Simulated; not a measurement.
# Si: energy landscapes

Aim: for Si, disturb the structure and relax it again and break the symmetry and see whether a relaxation comes back.

Program: an electronic-structure code. Level of theory: DFT r2SCAN, scalar-relativistic, plane waves, PAW. These are calculated values, not measurements.

1 further run of the same task is left out (set aside as unsound or not needed).

**1. The system as given**

The structure is hexagonal, space group P6_3/mmc (No. 194). Conventional cell: a = 2.639 Å, b = 2.639 Å, c = 4.553 Å, α = 90.00°, β = 90.00°, γ = 120.00°. Around Si (site symmetry -6m2) lie 12 Si at 2.64 to 2.74 Å.

Structure file:

```xyz
2
Lattice="2.6392 0.0000 0.0000 -1.3196 2.2856 0.0000 0.0000 0.0000 4.5532" Properties=species:S:1:pos:R:3 pbc="T T T"
Si    0.0000    1.5237    1.1383
Si    1.3196    0.7619    3.4149
```

It goes back to an entry of the Materials Project, which need not be the stable form.

This cell was relaxed beforehand with the same method: volume 13.73 Å³/atom, gap on the mesh none (metal).

**2. Zero of the scan**

input.yaml

```yaml
crystal:
  lattice:
    - [2.6391948679, 0.0, 0.0]
    - [-1.319597434, 2.2856098012, 0.0]
    - [0.0, 0.0, 4.553157547]
  atoms:
    - { symbol: Si, position: [0.3333333333, 0.6666666667, 0.25] }
    - { symbol: Si, position: [0.6666666667, 0.3333333333, 0.75] }
basis:
  ecutwfc: 500
kpoints:
  mp_grid: { grid: [12, 12, 8] }
hamiltonian:
  xc: r2scan
scf:
  occupations: { method: gaussian, width: 0.15 }
output:
  forces: true
  stress: true
  eigenvalues: true
```

On the command line:

```bash
$ dft run input.yaml --threads 1 --pin off --max-ram 2560MiB --backend cpu --events-out ev --progress --plain --runs-dir out
```

The log of the run, cut to the lines that bear on the results:

```text
Warning: RAYON_NUM_THREADS=1 ignored (pool sized by the plan → 1); use --threads N
[...]
Pseudopotentials: kind: paw
Pseudopotential: Si, paw, valence charge 4, recommended cutoff 500 eV (meta_gga), Si.paw
Functional definition: r2SCAN
[...]
Crystal: 2 atoms, lattice volume = 27.465 Å³
Basis set: ecut = 500 eV, 713 PW (Γ), exchange–correlation on 80×80×144 points (64 copies of the dense FFT grid, shifted against one another)
Bands: 8, of which v1, the nominal top of the filled ones, is band 4 counted from 1 (3 counted from 0)
Symmetry: 24 space group operations
Space group: P63/mmc (ITA 194), of the structure as read, at distance tolerance 3.0e-5 Å
k-points: 95 of 1152
[...]
SCF iter   1: F=—  HF=-1276.718032 eV  |F-HF|=—  |Δ(HF+E_count)|=         —  Δρ=7.43e-3  dr2=1.34e-2  dr2_τ=1.00e-2  ethr=1.77e-3  ⟨swp⟩=5.0  Hψ=6002  notcnv=0
[...]
SCF iter   6: F=-1276.741342 eV  HF=-1276.741342 eV  |F-HF|=4.58e-8  |Δ(HF+E_count)|=   1.13e-6  Δρ=7.69e-6  dr2=1.11e-8  dr2_τ=1.25e-10  ethr=1.25e-9  ⟨swp⟩=7.0  Hψ=4244  notcnv=0
[...]
SCF converged after 6 iterations
Free energy (F): -1276.741342 eV
[...]
E sigma→0 (E₀):  -1276.736004 eV
Entropy (-TS):   -0.010676 eV (-5.338 meV/atom)
Fermi energy:    11.564151 eV
[...]
--- Forces (eV/Å), atoms counted from 1 ---
  atom   1  Si    -0.00000000    -0.00000000     0.00000000
  atom   2  Si     0.00000000     0.00000000     0.00000000
[...]
--- Stress (GPa, compression-positive) ---
        0.177037       0.000000       0.000000
        0.000000       0.177037       0.000000
        0.000000       0.000000      -1.546048
  P = ⅓ Tr σ = -0.3973 GPa (-3.973 kbar)
--- Band table (eV; the first three rows and the last of 95) ---
  k-point 0: bands = ["-4.3753", "2.5007", "3.4249", "21.7317", "21.7317", "22.6952", "22.7783", "22.8292"]
[...]
```

Run time: 2.3 s. Hardware: 1 thread of Intel Xeon Platinum 8488C (Sapphire Rapids), shared host; peak memory 0.4 GiB.

The reference gives a free energy of -1276.7413 eV, pressure -0.40 GPa, largest force 0.000 eV/Å and gap on the mesh none (metal).

**3. The disturbance**

All atoms moved at random, sigma 0.05 Å a component. Displacements in the unstrained cell, with the mean shift removed:

```tsv
atom	ux (Å)	uy (Å)	uz (Å)
Si1	0.014	-0.067	-0.056
Si2	-0.014	0.067	0.056
```

**4. Single point of the disturbed structure**

input.yaml: that of step 2 with these lines changed.

```diff
@@ -6,4 +6,4 @@
   atoms:
-    - { symbol: Si, position: [0.3333333333, 0.6666666667, 0.25] }
-    - { symbol: Si, position: [0.6666666667, 0.3333333333, 0.75] }
+    - { symbol: Si, position: [0.3238365075, 0.6374340532, 0.237730754] }
+    - { symbol: Si, position: [0.6761634925, 0.3625659468, 0.762269246] }
 basis:
```

On the command line:

```bash
$ dft run input.yaml --threads 1 --pin off --max-ram 2560MiB --backend cpu --events-out ev --progress --plain --runs-dir out
```

The log of the run, cut to the lines that bear on the results:

```text
Warning: RAYON_NUM_THREADS=1 ignored (pool sized by the plan → 1); use --threads N
[...]
[... 3 set-up lines as earlier in the session ...]
[...]
Crystal: 2 atoms, lattice volume = 27.465 Å³
Basis set: ecut = 500 eV, 713 PW (Γ), exchange–correlation on 80×80×144 points (64 copies of the dense FFT grid, shifted against one another)
Bands: 8, of which v1, the nominal top of the filled ones, is band 4 counted from 1 (3 counted from 0)
Symmetry: 2 space group operations
Space group: P-1 (ITA 2), of the structure as read, at distance tolerance 3.0e-5 Å
k-points: 580 of 1152
[...]
SCF iter   1: F=—  HF=-1276.698237 eV  |F-HF|=—  |Δ(HF+E_count)|=         —  Δρ=7.24e-3  dr2=1.27e-2  dr2_τ=1.06e-2  ethr=1.77e-3  ⟨swp⟩=5.0  Hψ=37600  notcnv=0
[...]
SCF iter   7: F=-1276.720884 eV  HF=-1276.720884 eV  |F-HF|=1.09e-8  |Δ(HF+E_count)|=   2.48e-7  Δρ=5.33e-6  dr2=9.84e-9  dr2_τ=3.41e-11  ethr=1.25e-9  ⟨swp⟩=3.5  Hψ=18647  notcnv=0
[...]
SCF converged after 7 iterations
Free energy (F): -1276.720884 eV
[...]
E sigma→0 (E₀):  -1276.716418 eV
Entropy (-TS):   -0.008932 eV (-4.466 meV/atom)
Fermi energy:    11.507477 eV
[...]
--- Forces (eV/Å), atoms counted from 1 ---
  atom   1  Si     0.01667675    -0.04743094     0.45704526
  atom   2  Si    -0.01667675     0.04743094    -0.45704526
[...]
--- Stress (GPa, compression-positive) ---
        0.573395       0.056926      -0.221914
        0.056926       1.919039       0.763649
       -0.221914       0.763649      -0.300023
  P = ⅓ Tr σ = 0.7308 GPa (7.308 kbar)
--- Band table (eV; the first three rows and the last of 580) ---
  k-point 0: bands = ["-4.4298", "2.4983", "3.4635", "21.4777", "21.7742", "22.6055", "22.6862", "22.8868"]
[...]
```

It took 17 s on 1 thread of Intel Xeon Platinum 8488C (Sapphire Rapids), shared host; peak memory 0.54 GiB.

**5. Relaxing from there**

input.yaml: that of step 4 with these lines changed.

```diff
@@ -20 +20,6 @@
   eigenvalues: true
+relax:
+  adjacent_minimum: "off"
+  f_tol: 0.01
+  max_steps: 80
+  cell: { stress_tol: 0.1 }
```

On the command line:

```bash
$ dft run input.yaml --threads 1 --pin off --max-ram 2560MiB --backend cpu --events-out ev --progress --plain --runs-dir out
```

The log of the run:

```text
Warning: RAYON_NUM_THREADS=1 ignored (pool sized by the plan → 1); use --threads N
Engine: dft, x86_64-unknown-linux-gnu
[... 3 set-up lines as earlier in the session ...]
  parameter k0 = 0.174
  parameter k1 = 0.065
  parameter a1 = 4.9479
  exchange = r2scan_x(k0 = k0, k1 = k1, a1 = a1)
  correlation = r2scan_c
Crystal: 2 atoms, lattice volume = 27.465 Å³
Basis set: ecut = 500 eV, 713 PW (Γ), exchange–correlation on 80×80×144 points (64 copies of the dense FFT grid, shifted against one another)
Bands: 8, of which v1, the nominal top of the filled ones, is band 4 counted from 1 (3 counted from 0)
[... 2 set-up lines as earlier in the session ...]
k-points: 580 of 1152
Non-local potential: Si, projectors of the file, l = 0: 2, l = 1: 2, l = 2: 2
PAW form: soft (Blöchl's): semilocal exchange-correlation on the pseudo side does not see the compensation charge
PAW frozen core: Si, regenerated for the run's functional (the file was generated under x = pbe(κ = 0.804, μ = 0.2195149727645171), c = pbe(β = 0.06672455060314922))
PAW one-centre angular grid: Si, 302 points (default); XC on 160 Gauss nodes
Initial density: superposition of atomic densities (neutral atoms: chi_scale 0, normalization atom), corrected by the library's trained network
Initial wavefunctions: pseudopotential atomic-orbital guess
Functional: x = r2scan, c = r2scan; τ floored in thin density (d = 2e-4 eV/Å³)
SCF iter   1: F=—  HF=-1276.698237 eV  |F-HF|=—  |Δ(HF+E_count)|=         —  Δρ=7.24e-3  dr2=1.27e-2  dr2_τ=1.06e-2  ethr=1.77e-3  ⟨swp⟩=5.0  Hψ=37600  notcnv=0
preconditioner: auto → none  [metal: Δε(μ)=0.036 eV  Ē_g=11.128 eV  σ=0.150 eV  W_gap=0.13  n_scr=2 (ndim 8)  ℏωp=20.0 eV  f_vac=0.000  D(μ)=0.80/eV (n_scr^D=2)  sad-step TF]
SCF iter   2: F=—  HF=-1276.721627 eV  |F-HF|=—  |Δ(HF+E_count)|=   2.34e-2  Δρ=5.38e-3  dr2=6.96e-3  dr2_τ=9.88e-6  ethr=1.59e-4  ⟨swp⟩=2.3  Hψ=11946  notcnv=0  defer=48
SCF iter   3: F=—  HF=-1276.720701 eV  |F-HF|=—  |Δ(HF+E_count)|=   9.26e-4  Δρ=4.83e-4  dr2=4.50e-5  dr2_τ=5.01e-6  ethr=8.70e-5  ⟨swp⟩=2.3  Hψ=6665  notcnv=0  defer=48
SCF iter   4: F=—  HF=-1276.720837 eV  |F-HF|=—  |Δ(HF+E_count)|=   1.36e-4  Δρ=2.87e-4  dr2=1.47e-5  dr2_τ=2.31e-7  ethr=5.62e-7  ⟨swp⟩=2.0  Hψ=6850  notcnv=0  defer=48
SCF iter   5: F=—  HF=-1276.720884 eV  |F-HF|=—  |Δ(HF+E_count)|=   4.67e-5  Δρ=3.84e-5  dr2=1.04e-6  dr2_τ=4.80e-9  ethr=1.84e-7  ⟨swp⟩=2.0  Hψ=6861  notcnv=0  defer=48
SCF iter   6: F=—  HF=-1276.720884 eV  |F-HF|=—  |Δ(HF+E_count)|=   4.14e-7  Δρ=3.09e-5  dr2=1.02e-6  dr2_τ=4.30e-9  ethr=1.25e-9  ⟨swp⟩=7.4  Hψ=27153  notcnv=0
SCF iter   7: F=-1276.720884 eV  HF=-1276.720884 eV  |F-HF|=1.09e-8  |Δ(HF+E_count)|=   2.48e-7  Δρ=5.33e-6  dr2=9.85e-9  dr2_τ=3.41e-11  ethr=1.25e-9  ⟨swp⟩=3.5  Hψ=18642  notcnv=0
SCF 1 converged in 7 iterations: F = -1276.720884 eV  dr2 = 9.85e-9
relax step   1: F+E_penalty+E_count = -1276.72088396 eV  Δ(F+E_penalty+E_count) = +0.000e0 eV  max|allowed force component| = 4.570e-1 eV/Å  Δτ_max = 0.0000 Å  P = +0.731 GPa  Ω = 27.465 Å³  (7 SCF iters, dr2 threshold 1.00e-7 eV, accepted)
Crystal: 2 atoms, lattice volume = 27.323 Å³
Basis set: ecut = 500 eV, 701 PW (Γ), exchange–correlation on 80×80×144 points (64 copies of the dense FFT grid, shifted against one another)
Initial density: handed on by an earlier stage of this run
Initial wavefunctions: those handed on with the density
iter 1 solved again at ethr=8.37e-5 eV; its pass at ethr=3.10e-3 eV (dr2=6.70e-3 eV) is discarded
SCF iter   1: F=—  HF=-1276.745874 eV  |F-HF|=—  |Δ(HF+E_count)|=         —  Δρ=2.72e-3  dr2=6.79e-3  dr2_τ=6.17e-4  ethr=8.37e-5  ⟨swp⟩=1.0  Hψ=42122  notcnv=0
preconditioner: auto → none  [metal: Δε(μ)=0.012 eV  Ē_g=11.132 eV  σ=0.150 eV  W_gap=0.04  n_scr=2 (ndim 8)  ℏωp=20.1 eV  f_vac=0.000  D(μ)=0.84/eV (n_scr^D=2)]
SCF iter   2: F=—  HF=-1276.745803 eV  |F-HF|=—  |Δ(HF+E_count)|=   7.12e-5  Δρ=1.56e-3  dr2=1.48e-3  dr2_τ=2.14e-5  ethr=8.37e-5  ⟨swp⟩=2.0  Hψ=6035  notcnv=0
SCF iter   3: F=—  HF=-1276.745446 eV  |F-HF|=—  |Δ(HF+E_count)|=   3.56e-4  Δρ=7.50e-4  dr2=9.56e-5  dr2_τ=1.73e-7  ethr=1.85e-5  ⟨swp⟩=2.2  Hψ=5977  notcnv=0
SCF iter   4: F=—  HF=-1276.745486 eV  |F-HF|=—  |Δ(HF+E_count)|=   3.96e-5  Δρ=3.39e-5  dr2=5.08e-7  dr2_τ=5.75e-9  ethr=1.20e-6  ⟨swp⟩=2.0  Hψ=6975  notcnv=0
SCF iter   5: F=-1276.745486 eV  HF=-1276.745486 eV  |F-HF|=1.45e-8  |Δ(HF+E_count)|=   5.21e-8  Δρ=1.02e-5  dr2=1.81e-8  dr2_τ=9.13e-11  ethr=2.50e-9  ⟨swp⟩=5.7  Hψ=24840  notcnv=0
SCF 2 converged in 5 iterations: F = -1276.745486 eV  dr2 = 1.81e-8
relax step   2: F+E_penalty+E_count = -1276.74548600 eV  Δ(F+E_penalty+E_count) = -2.460e-2 eV  max|allowed force component| = 2.143e-1 eV/Å  Δτ_max = 0.0327 Å  P = +0.621 GPa  Ω = 27.323 Å³  energy of the carried Pulay correction = +6.883e-6 eV  (5 SCF iters, dr2 threshold 2.00e-7 eV, accepted)
Crystal: 2 atoms, lattice volume = 27.344 Å³
Basis set: ecut = 500 eV, 697 PW (Γ), exchange–correlation on 80×80×144 points (64 copies of the dense FFT grid, shifted against one another)
iter 1 solved again at ethr=1.71e-4 eV; its pass at ethr=3.10e-3 eV (dr2=1.37e-2 eV) is discarded
SCF iter   1: F=—  HF=-1276.755533 eV  |F-HF|=—  |Δ(HF+E_count)|=         —  Δρ=4.92e-3  dr2=1.40e-2  dr2_τ=1.17e-3  ethr=1.71e-4  ⟨swp⟩=1.0  Hψ=43474  notcnv=0
preconditioner: auto → none  [metal: Δε(μ)=0.007 eV  Ē_g=11.131 eV  σ=0.150 eV  W_gap=0.03  n_scr=2 (ndim 8)  ℏωp=20.1 eV  f_vac=0.000  D(μ)=0.68/eV (n_scr^D=2)]
SCF iter   2: F=—  HF=-1276.755073 eV  |F-HF|=—  |Δ(HF+E_count)|=   4.59e-4  Δρ=2.48e-3  dr2=2.71e-3  dr2_τ=3.28e-5  ethr=1.71e-4  ⟨swp⟩=2.0  Hψ=6013  notcnv=0
SCF iter   3: F=—  HF=-1276.754505 eV  |F-HF|=—  |Δ(HF+E_count)|=   5.68e-4  Δρ=1.31e-3  dr2=3.40e-4  dr2_τ=5.73e-7  ethr=3.38e-5  ⟨swp⟩=2.1  Hψ=5994  notcnv=0
SCF iter   4: F=—  HF=-1276.754544 eV  |F-HF|=—  |Δ(HF+E_count)|=   3.87e-5  Δρ=1.99e-4  dr2=6.21e-6  dr2_τ=1.42e-8  ethr=4.25e-6  ⟨swp⟩=1.7  Hψ=5997  notcnv=0
SCF iter   5: F=—  HF=-1276.754548 eV  |F-HF|=—  |Δ(HF+E_count)|=   4.12e-6  Δρ=2.99e-5  dr2=1.33e-7  dr2_τ=9.46e-10  ethr=2.50e-9  ⟨swp⟩=3.9  Hψ=26461  notcnv=0
SCF iter   6: F=-1276.754548 eV  HF=-1276.754548 eV  |F-HF|=1.21e-9  |Δ(HF+E_count)|=   8.64e-8  Δρ=2.74e-6  dr2=1.08e-9  dr2_τ=9.37e-12  ethr=1.67e-9  ⟨swp⟩=2.0  Hψ=16330  notcnv=0
SCF 3 converged in 6 iterations: F = -1276.754548 eV  dr2 = 1.08e-9
relax step   3: F+E_penalty+E_count = -1276.75454826 eV  Δ(F+E_penalty+E_count) = -9.062e-3 eV  max|allowed force component| = 1.962e-1 eV/Å  Δτ_max = 0.0551 Å  P = +0.813 GPa  Ω = 27.344 Å³  energy of the carried Pulay correction = +5.845e-6 eV  (6 SCF iters, dr2 threshold 2.00e-7 eV, accepted)
[... from here on, the SCF cycles and remarks between the steps are left out ...]
relax step   4: F+E_penalty+E_count = -1276.76927185 eV  Δ(F+E_penalty+E_count) = -1.472e-2 eV  max|allowed force component| = 1.001e-1 eV/Å  Δτ_max = 0.0212 Å  P = -0.378 GPa  Ω = 27.714 Å³  energy of the carried Pulay correction = -1.193e-5 eV  (5 SCF iters, dr2 threshold 2.00e-7 eV, accepted)
relax step   5: F+E_penalty+E_count = -1276.83014102 eV  Δ(F+E_penalty+E_count) = -6.087e-2 eV  max|allowed force component| = 3.607e-1 eV/Å  Δτ_max = 0.1592 Å  P = -0.004 GPa  Ω = 28.327 Å³  energy of the carried Pulay correction = -4.087e-5 eV  (7 SCF iters, dr2 threshold 2.00e-7 eV, accepted)
relax step   6: F+E_penalty+E_count = -1277.01783069 eV  Δ(F+E_penalty+E_count) = -1.877e-1 eV  max|allowed force component| = 5.621e-1 eV/Å  Δτ_max = 0.2000 Å  P = -0.483 GPa  Ω = 29.470 Å³  energy of the carried Pulay correction = -9.324e-5 eV  (6 SCF iters, dr2 threshold 2.00e-7 eV, accepted)
relax step   7: F+E_penalty+E_count = -1277.19721287 eV  Δ(F+E_penalty+E_count) = -1.794e-1 eV  max|allowed force component| = 3.203e-1 eV/Å  Δτ_max = 0.2000 Å  P = -2.221 GPa  Ω = 30.586 Å³  energy of the carried Pulay correction = -1.423e-4 eV  (6 SCF iters, dr2 threshold 2.00e-7 eV, accepted)
relax step   8: F+E_penalty+E_count = -1277.25957299 eV  Δ(F+E_penalty+E_count) = -6.236e-2 eV  max|allowed force component| = 1.594e-2 eV/Å  Δτ_max = 0.1407 Å  P = -1.289 GPa  Ω = 30.211 Å³  energy of the carried Pulay correction = -1.261e-4 eV  (6 SCF iters, dr2 threshold 2.00e-7 eV, accepted)
relax step   9: F+E_penalty+E_count = -1277.26242794 eV  Δ(F+E_penalty+E_count) = -2.855e-3 eV  max|allowed force component| = 4.875e-3 eV/Å  Δτ_max = 0.0088 Å  P = +0.375 GPa  Ω = 29.799 Å³  energy of the carried Pulay correction = -1.079e-4 eV  (5 SCF iters, dr2 threshold 2.00e-7 eV, accepted)
relax step  10: F+E_penalty+E_count = -1277.26266820 eV  Δ(F+E_penalty+E_count) = -2.403e-4 eV  max|allowed force component| = 4.994e-3 eV/Å  Δτ_max = 0.0008 Å  P = +0.098 GPa  Ω = 29.875 Å³  energy of the carried Pulay correction = -1.113e-4 eV  (4 SCF iters, dr2 threshold 2.00e-7 eV, accepted)
relax step  11: F+E_penalty+E_count = -1277.26272447 eV  Δ(F+E_penalty+E_count) = -5.626e-5 eV  max|allowed force component| = 8.367e-3 eV/Å  Δτ_max = 0.0004 Å  P = +0.007 GPa  Ω = 29.912 Å³  energy of the carried Pulay correction = -1.129e-4 eV  (4 SCF iters, dr2 threshold 1.92e-7 eV, accepted)
Basis set: ecut = 500 eV, 747 PW (Γ), exchange–correlation on 80×80×160 points (64 copies of the dense FFT grid, shifted against one another)
Initial wavefunctions: pseudopotential atomic-orbital guess (no wavefunctions were taken with the density)
iter 1 solved again at ethr=3.24e-9 eV; its pass at ethr=3.10e-3 eV (dr2=2.59e-7 eV) is discarded
SCF iter   1: F=—  HF=-1277.262837 eV  |F-HF|=—  |Δ(HF+E_count)|=         —  Δρ=4.65e-5  dr2=5.54e-8  dr2_τ=3.32e-8  ethr=3.24e-9  ⟨swp⟩=3.8  Hψ=54177  notcnv=0
SCF iter   2: F=—  HF=-1277.262838 eV  |F-HF|=—  |Δ(HF+E_count)|=   9.07e-7  Δρ=2.40e-5  dr2=1.52e-8  dr2_τ=2.95e-9  ethr=6.93e-10  ⟨swp⟩=2.0  Hψ=6988  notcnv=0
SCF iter   3: F=—  HF=-1277.262838 eV  |F-HF|=—  |Δ(HF+E_count)|=   3.62e-7  Δρ=2.69e-6  dr2=6.68e-9  dr2_τ=4.21e-11  ethr=1.90e-10  ⟨swp⟩=2.0  Hψ=7034  notcnv=0
SCF iter   4: F=—  HF=-1277.262838 eV  |F-HF|=—  |Δ(HF+E_count)|=  7.55e-11  Δρ=9.72e-7  dr2=1.20e-10  dr2_τ=2.65e-12  ethr=8.35e-11  ⟨swp⟩=2.0  Hψ=5891  notcnv=0
SCF iter   5: F=-1277.262838 eV  HF=-1277.262838 eV  |F-HF|=9.09e-12  |Δ(HF+E_count)|=  4.39e-10  Δρ=1.41e-7  dr2=4.79e-12  dr2_τ=3.58e-13  ethr=1.00e-12  ⟨swp⟩=4.6  Hψ=14873  notcnv=0
SCF 12 converged in 5 iterations: F = -1277.262838 eV  dr2 = 4.79e-12
relax step  12: F+E_penalty+E_count = -1277.26283790 eV  Δ(F+E_penalty+E_count) = -1.134e-4 eV  max|allowed force component| = 8.332e-3 eV/Å  Δτ_max = 0.0000 Å  P = +0.008 GPa  Ω = 29.912 Å³  stress off target by 7.24e-2 GPa  SCF on the basis re-selected at this cell (its energy is not comparable with the rows above)  (5 SCF iters)
basis re-selected at this cell: Δ(F+E_penalty+E_count) = -1.134e-4 eV, ΔP = +0.002 GPa vs the last step (what re-selecting the basis moved, of the pressure what is left beyond the Pulay correction that the steps carried, after the strain that the cell walked since its last selection, with what the two solves' SCF thresholds leave and, on support functions, any second-order correction that the steps lacked; it is no measure of the basis error at this ecutwfc). The dense FFT grid was sized anew with the basis: this SCF ran on 20×20×40 points, the steps before it on 20×20×36, so part of this shift can come from that change (see relax.cell in the input reference). This SCF's stress stands 7.24e-2 GPa from its target on what of the cell is left free (relax.cell.stress_tol is 1.00e-1 GPa) and its largest allowed force component is 8.33e-3 eV/Å (relax.f_tol is 1.00e-2 eV/Å): within both
SCF converged after 5 iterations
Free energy (F): -1277.262838 eV
Harris-Foulkes:  -1277.262838 eV  (|F-HF|=9.09e-12)
Internal energy: -1277.256230 eV  (E = F + TS)
E sigma→0 (E₀):  -1277.259534 eV
Entropy (-TS):   -0.006608 eV (-3.304 meV/atom)
Fermi energy:    9.991873 eV
--- Per-component energies (eV) ---
  E_band       = 33.246116
  E_kinetic    = 82.735240
  E_local      = -1.036290  (includes V_loc(G=0)·N_el)
  E_nonlocal   = 48.861784
  E_hartree    = 2.244333
  E_xc         = -104.188025
  E_vxc        = -101.663395  (∫ρ·V_xc dr)
  E_paw        = -1038.315836  (= ΣΔE_a)
  E_vpaw       = -4.337655  (= ΣTr[D̂ρ^β])
  E_aug_tail   = 0.000010  (compensation charges beyond the density's cutoff)
  E_vtau       = 4.197754  (kinetic-family band-sum trace: ∫τ·v_τ [+ j·A + Jᵃ·Aᵃ] dr)
  E_ewald      = -267.404579
  E_core_change = -0.152866  (= ΣΔE_core)
  E_smearing   = -0.006608  (= −TS)
  E_closure    = 0.000000  (closes the sum)
  Σ components = -1277.262838   (vs F -1277.262838, Δ=0.00e0)
--- Forces (eV/Å), atoms counted from 1 ---
  atom   1  Si     0.00038266    -0.00091230    -0.00833209
  atom   2  Si    -0.00038266     0.00091230     0.00833209
  max |Σ_I F_I| component: 0.00e0 eV/Å
--- Stress (GPa, compression-positive) ---
       -0.011968       0.034267      -0.011333
        0.034267       0.040937      -0.031641
       -0.011333      -0.031641      -0.003883
  P = ⅓ Tr σ = 0.0084 GPa (0.084 kbar)
--- Band table (eV; the first three rows and the last of 580) ---
  k-point 0: bands = ["-4.7357", "0.3024", "2.5542", "17.8266", "18.2672", "20.2373", "21.3516", "21.8735"]
  k-point 1: bands = ["-4.6407", "-0.3565", "3.3855", "15.6309", "20.3135", "20.4214", "21.4270", "21.9493"]
  k-point 2: bands = ["-4.3560", "-1.4157", "4.9609", "13.2658", "20.5416", "21.6529", "22.1733", "22.6111"]
  k-point 579: bands = ["3.2610", "3.2697", "4.1677", "4.1740", "14.0616", "14.0703", "17.2566", "17.2627"]
--- Relaxed structure (11 steps of the walk, 11 accepted, 1 SCFs on fresh bases) ---
  F+E_penalty+E_count = -1277.26283790 eV   max|allowed force component| = 8.332e-3 eV/Å   (the final SCF, on the basis selected at the relaxed cell)
  cell:  # Å, volume = 29.9115 Å³
    - [2.598027980787864, -0.07010600433512214, 9.694509478684938e-5]
    - [-1.3597275711568124, 2.3542278172142175, 0.00037526660501894317]
    - [0.0001672503593206057, 0.0008441297017369992, 4.967846126402644]
  atoms:
    - { symbol: Si, position: [0.5000247147061351, 0.5001774175502706, 0.25010584591719126] }
    - { symbol: Si, position: [0.49997528529386476, 0.4998225824497295, 0.7498941540828088] }
```

It took 2.9 min on 1 thread of Intel Xeon Platinum 8488C (Sapphire Rapids), shared host; peak memory 0.58 GiB.

Step by step:

```csv
step,E - E(step 1) (eV/cell),largest force component (eV/Å),pressure (GPa),volume (Å³)
1,0.0000,0.4570,0.73,27.47
2,-0.0246,0.2143,0.62,27.32
3,-0.0337,0.1962,0.81,27.34
4,-0.0484,0.1001,-0.38,27.71
5,-0.1093,0.3607,0.00,28.33
6,-0.2969,0.5621,-0.48,29.47
7,-0.4763,0.3203,-2.22,30.59
8,-0.5387,0.0159,-1.29,30.21
9,-0.5415,0.0049,0.37,29.80
10,-0.5418,0.0050,0.10,29.87
11,-0.5418,0.0084,0.01,29.91
12,-0.5420,0.0083,0.01,29.91
```

Step 1 is the start. Step 12 repeats the geometry before it on a plane-wave basis chosen anew for that cell, so its energy need not be comparable with the rows above.

|  | before | after | change |
| --- | --- | --- | --- |
| a (Å) | 2.639 | 2.599 | -1.5 % |
| b (Å) | 2.639 | 2.719 | +3.0 % |
| c (Å) | 4.553 | 4.968 | +9.1 % |
| α (°) | 90.00 | 89.98 | 0.0 % |
| γ (°) | 120.00 | 121.56 | +1.3 % |
| volume (Å³/atom) | 13.73 | 14.96 | +8.9 % |
| shortest distance (Å) | 2.598 | 2.483 | -4.4 % |
| space group (0.01 Å) | P-1 | Cmmm | changed |

The run keeps the 2 symmetry operations of the start, so it could not have lowered the symmetry.

(Continued in part 2 of 2.)
